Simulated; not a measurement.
# GeNH₃ (singlet): one geometry, many settings at distance Ge1–H4 = 1.232 Å

Aim: run GeNH₃ (singlet) at one geometry under a spread of methods and options, and see what each costs and gives.

Computed with an electronic-structure code, Gaussian basis. Level: the settings change from run to run.

16 further runs of the same task are left out: 1 for a mislabelled method, 11 that didn't finish, 4 set aside as unsound or not needed.

## 1. The system

The geometry derives from a PBE0/def2-TZVP stationary point (not a proven minimum). One bond is set to the value named and the two fragments are kept rigid. No spin-orbit coupling is included. The filled d shell of Ge may be among the frozen orbitals whatever the setting's name suggests; the logs give the count.

5 atoms, charge 0, spin multiplicity 1.

Atoms are counted from 1 here; the program's logs count them from 0.

Bond lengths: Ge1–N2 1.703 Å, Ge1–H3 1.543 Å, Ge1–H4 1.232 Å, N2–H5 1.020 Å. Angles: N2–Ge1–H3 128.8°, N2–Ge1–H4 117.8°, H3–Ge1–H4 113.4°, Ge1–N2–H5 110.9°.

As a file:

```tsv
atom	x (Å)	y (Å)	z (Å)
Ge1	0.00000	0.01074	0.27206
N2	0.00000	-0.13129	-1.42546
H3	0.00000	1.28982	1.13435
H4	0.00000	-1.02716	0.93582
H5	0.00000	0.78776	-1.86829
```

## 2. CCSD on RHF/cc-pVDZ

Contents of in.yaml:

```yaml
crystal:
  periodic: [false, false, false]
  atoms:
    - {symbol: Ge, position_ang: [0.000000, 0.010739, 0.272060]}
    - {symbol: N, position_ang: [0.000000, -0.131285, -1.425457]}
    - {symbol: H, position_ang: [0.000000, 1.289823, 1.134350]}
    - {symbol: H, position_ang: [0.000000, -1.027164, 0.935822]}
    - {symbol: H, position_ang: [0.000000, 0.787761, -1.868287]}
basis:
  gaussian: {orbitals: cc-pVDZ}
magnetization: {spin_polarized: false}
hamiltonian: {pseudopotentials: {relativity: scalar}}
correlation: {method: ccsd, electrons: outside_noble_gas, diis_vectors: 1}
output: {forces: true}
```

Run with:

```
$ dft run in.yaml --threads 1 --pin off --events-out ev --progress --plain --max-ram 2393MiB
```

Output, cut to the lines that bear on the results:

```text
Functional definition: HF
  name "HF"
  cite "Fock, Z. Phys. 61, 126 (1930) doi:10.1007/BF01340294"
  parent pbe
[...]
593 factors; integrals over basis functions are off by at most 1.1e-3 eV
[...]
mean field -58465.08422842 eV, -2148.5522163370 hartree, gradient 9.8e-7 eV, S^2 0.000000; 0 other end points of the search recorded, 0 dependent functions left out; unrestricted orbitals would lower it
15 core orbitals not correlated: weight in the atoms' cores, before any rotation towards them, 0.997 or more for the frozen orbitals, at most 0.003 for the correlated occupied ones
reference -58465.08422842 eV, -2148.5522163370 hartree; 6, 6 occupied and 35, 35 virtual orbitals, 593 factors
second order -7.58315404 eV of doubles, -0.00000000 eV of singles
cycle   1  -7.70190646 eV  change   -1.2e-1 eV  update   1.0e-1
[...]
cycle  15  -8.12163583 eV  change    4.2e-6 eV  update   3.6e-6
[...]
Total energy: -58473.20586425 eV, -2148.8506809488 hartree
Relativity: scalar
Atom 0 at     0.000000     0.010739     0.272060 Å, force     0.000000     8.751007    -4.695329 eV/Å
Atom 1 at     0.000000    -0.131285    -1.425457 Å, force    -0.000000    -0.349357    -0.554045 eV/Å
Atom 2 at     0.000000     1.289823     1.134350 Å, force    -0.000000     0.076231    -0.093215 eV/Å
Atom 3 at     0.000000    -1.027164     0.935822 Å, force    -0.000000    -8.860447     5.593648 eV/Å
Atom 4 at     0.000000     0.787761    -1.868287 Å, force     0.000000     0.382567    -0.251059 eV/Å
Dipole moment:     0.000000     0.222946     0.406148 e Å
```

Run time: 1.7 s. Hardware: 1 thread of Arm Neoverse V2, shared host.

From the report: correlation -8.1216 eV; T1 0.022; largest double amplitude 0.15.

## 3. CCSD(T) on RHF/6-31G

in.yaml, as its differences from that of step 2:

```diff
@@ -9,6 +9,4 @@
 basis:
-  gaussian: {orbitals: cc-pVDZ}
+  gaussian: {orbitals: 6-31G}
 magnetization: {spin_polarized: false}
-hamiltonian: {pseudopotentials: {relativity: scalar}}
-correlation: {method: ccsd, electrons: outside_noble_gas, diis_vectors: 1}
-output: {forces: true}
+correlation: {method: ccsd_t, electrons: outside_noble_gas}
```

Launched as before.

Output, cut to the lines that bear on the results:

```text
Functional definition: HF
  name "HF"
  cite "Fock, Z. Phys. 61, 126 (1930) doi:10.1007/BF01340294"
  parent pbe
[...]
482 factors; integrals over basis functions are off by at most 7.1e-4 eV
[...]
mean field -57988.98958538 eV, -2131.0560609139 hartree, gradient 6.5e-6 eV, S^2 0.000000; 0 other end points of the search recorded, 0 dependent functions left out; unrestricted orbitals would lower it
15 core orbitals not correlated: weight in the atoms' cores, before any rotation towards them, 0.993 or more for the frozen orbitals, at most 0.005 for the correlated occupied ones
reference -57988.98958538 eV, -2131.0560609139 hartree; 6, 6 occupied and 23, 23 virtual orbitals, 482 factors
second order -5.15689208 eV of doubles, -0.00000000 eV of singles
cycle   1  -5.10303101 eV  change    5.4e-2 eV  update   1.0e-1
[...]
cycle  10  -5.51211360 eV  change    7.8e-6 eV  update   1.1e-5
perturbative correction -0.19180532 eV, -0.0070487155 hartree
Total energy: -57994.69350430 eV, -2131.2656760681 hartree
```

It took 0.6 s on 1 thread of Arm Neoverse V2, shared host.

From the report: correlation -5.7039 eV; T1 0.023; largest double amplitude 0.17.

## 4. CCSD/STO-3G

in.yaml, as its differences from that of step 3:

```diff
@@ -9,4 +9,5 @@
 basis:
-  gaussian: {orbitals: 6-31G}
-magnetization: {spin_polarized: false}
-correlation: {method: ccsd_t, electrons: outside_noble_gas}
+  gaussian: {orbitals: STO-3G}
+magnetization: {spin_polarized: true, initial_magnetization: 0}
+hamiltonian: {xc: {name: PBE}}
+correlation: {method: ccsd, electrons: outside_noble_gas}
```

The command is unchanged.

Output, cut to the lines that bear on the results:

```text
Functional definition: PBE
  name "PBE"
  cite "Perdew, Burke & Ernzerhof, Phys. Rev. Lett. 77, 3865 (1996) doi:10.1103/PhysRevLett.77.3865"
  parent pbe
[...]
288 factors; integrals over basis functions are off by at most 4.3e-5 eV
[...]
mean field -57371.78652797 eV, -2108.3742669093 hartree, gradient 9.1e-7 eV, S^2 0.000000; 0 other end points of the search recorded, 0 dependent functions left out
15 core orbitals not correlated, not the lowest: weight in the atoms' cores, before any rotation towards them, 0.893 or more for the frozen orbitals, at most 0.035 for the correlated occupied ones
reference -57336.37971426 eV, -2107.0730905050 hartree; 6, 6 occupied and 5, 5 virtual orbitals, 288 factors
second order -3.46974459 eV of doubles, -0.19925340 eV of singles
cycle   1  -3.77871540 eV  change   -2.0e-1 eV  update   1.0e-1
[...]
cycle  10  -4.22186285 eV  change    3.2e-6 eV  update   3.8e-6
WARN: these amplitudes may be one of several solutions (largest doubles amplitude 0.28, level shift 0.40 eV)
Total energy: -57340.60157711 eV, -2107.2282411031 hartree
```

It took 2.2 s on 1 thread of Arm Neoverse V2, shared host.

From the report: ⟨S²⟩ of the determinant 0.000 (pure singlet: 0.00); correlation -4.2219 eV; T1 0.016; largest double amplitude 0.28. The orbitals are Kohn-Sham ones, so correlation energy and T1 don't compare with those on Hartree-Fock orbitals. The report flags that the cluster equations may have other roots.

## 5. CCSD/6-31G

in.yaml, as its differences from that of step 4:

```diff
@@ -9,3 +9,3 @@
 basis:
-  gaussian: {orbitals: STO-3G}
+  gaussian: {orbitals: 6-31G}
 magnetization: {spin_polarized: true, initial_magnetization: 0}
```

Launched as before.

Output, cut to the lines that bear on the results:

```text
Functional definition: PBE
  name "PBE"
  cite "Perdew, Burke & Ernzerhof, Phys. Rev. Lett. 77, 3865 (1996) doi:10.1103/PhysRevLett.77.3865"
  parent pbe
[...]
482 factors; integrals over basis functions are off by at most 7.1e-4 eV
[...]
mean field -58033.34125415 eV, -2132.6859546783 hartree, gradient 9.1e-6 eV, S^2 0.000000; 2 other end points of the search recorded, 0 dependent functions left out
15 core orbitals not correlated: weight in the atoms' cores, before any rotation towards them, 0.990 or more for the frozen orbitals, at most 0.006 for the correlated occupied ones
reference -57988.31194683 eV, -2131.0311581565 hartree; 6, 6 occupied and 23, 23 virtual orbitals, 482 factors
second order -5.66873120 eV of doubles, -0.42826250 eV of singles
cycle   1  -5.47559923 eV  change    6.0e-1 eV  update   1.2e-1
[...]
cycle  10  -5.94832877 eV  change    5.0e-6 eV  update   1.1e-5
Total energy: -57994.26027560 eV, -2131.2497552068 hartree
```

It took 2.4 s on 1 thread of Arm Neoverse V2, shared host.

From the report: ⟨S²⟩ of the determinant 0.000 (pure singlet: 0.00); correlation -5.9483 eV; T1 0.018; largest double amplitude 0.17. The orbitals are Kohn-Sham ones, so correlation energy and T1 don't compare with those on Hartree-Fock orbitals.

## 6. CCSD/aug-cc-pVDZ

in.yaml, as its differences from that of step 5:

```diff
@@ -9,5 +9,7 @@
 basis:
-  gaussian: {orbitals: 6-31G}
-magnetization: {spin_polarized: true, initial_magnetization: 0}
-hamiltonian: {xc: {name: PBE}}
+  gaussian: {orbitals: aug-cc-pVDZ}
+magnetization: {spin_polarized: false}
+hamiltonian: {xc: {name: PBE0}}
 correlation: {method: ccsd, electrons: outside_noble_gas}
+scf: {lower_state_search: off}
+output: {forces: true}
```

Same command.

Output, cut to the lines that bear on the results:

```text
Functional definition: PBE0
  name "PBE0"
  cite "Adamo & Barone, J. Chem. Phys. 110, 6158 (1999) doi:10.1063/1.478522"
  cite "Perdew, Burke & Ernzerhof, Phys. Rev. Lett. 77, 3865 (1996) doi:10.1103/PhysRevLett.77.3865"
  parent pbe
[...]
889 factors; integrals over basis functions are off by at most 1.0e-3 eV
[...]
mean field -58044.53888925 eV, -2133.0974601783 hartree, gradient 2.2e-6 eV, S^2 0.000000; 0 other end points of the search recorded, 0 dependent functions left out
15 core orbitals not correlated: weight in the atoms' cores, before any rotation towards them, 0.997 or more for the frozen orbitals, at most 0.003 for the correlated occupied ones
reference -57998.37812680 eV, -2131.4010834474 hartree; 6, 6 occupied and 65, 65 virtual orbitals, 889 factors
second order -8.33594812 eV of doubles, -0.25181531 eV of singles
cycle   1  -8.25568425 eV  change    3.2e-1 eV  update   1.2e-1
[...]
cycle  12  -8.70889959 eV  change   -7.0e-6 eV  update   2.9e-6
[...]
Total energy: -58007.08702639 eV, -2131.7211296042 hartree
Atom 0 at     0.000000     0.010739     0.272060 Å, force     0.000000     8.809294    -4.509681 eV/Å
Atom 1 at     0.000000    -0.131285    -1.425457 Å, force    -0.000000    -0.127694    -0.974536 eV/Å
Atom 2 at     0.000000     1.289823     1.134350 Å, force    -0.000000     0.215245    -0.038242 eV/Å
Atom 3 at     0.000000    -1.027164     0.935822 Å, force    -0.000000    -9.152377     5.840532 eV/Å
Atom 4 at     0.000000     0.787761    -1.868287 Å, force     0.000000     0.255532    -0.318073 eV/Å
Dipole moment:    -0.000000     0.224941     0.538638 e Å
Checks for a lower state left out: starts, cluster_reference, orbital_swaps, neighbouring_geometries, increment
```

It took 9.5 s on 1 thread of Arm Neoverse V2, shared host.

From the report: correlation -8.7089 eV; T1 0.013; largest double amplitude 0.07. The orbitals are Kohn-Sham ones, so correlation energy and T1 don't compare with those on Hartree-Fock orbitals.

## 7. All runs side by side

 † marks a result that the program doubts.

```tsv
level	correlated	functions	energy (eV)	time
CCSD on RHF/cc-pVDZ (relativity set)	outside noble gas	56	-58473.2059	1.7 s
CCSD(T) on RHF/6-31G	outside noble gas	44	-57994.6935	0.6 s
CCSD/STO-3G (on PBE orbitals) †	outside noble gas	26	-57340.6016	2.2 s
CCSD/6-31G (on PBE orbitals)	outside noble gas	44	-57994.2603	2.4 s
CCSD/aug-cc-pVDZ (on PBE0 orbitals)	outside noble gas	86	-58007.0870	9.5 s
```

## 8. Results

| quantity | value |
| --- | --- |
| runs | 5 |
| quickest | CCSD(T) on RHF/6-31G, 0.6 s |
| slowest | CCSD/aug-cc-pVDZ (on PBE0 orbitals), 9.5 s |

What this shows: Total energies in different bases, with other cores or another treatment of relativity can't be set against each other. CCSD/aug-cc-pVDZ (on PBE0 orbitals) took 16 times as long as CCSD(T) on RHF/6-31G; the jobs differ in more than the method.
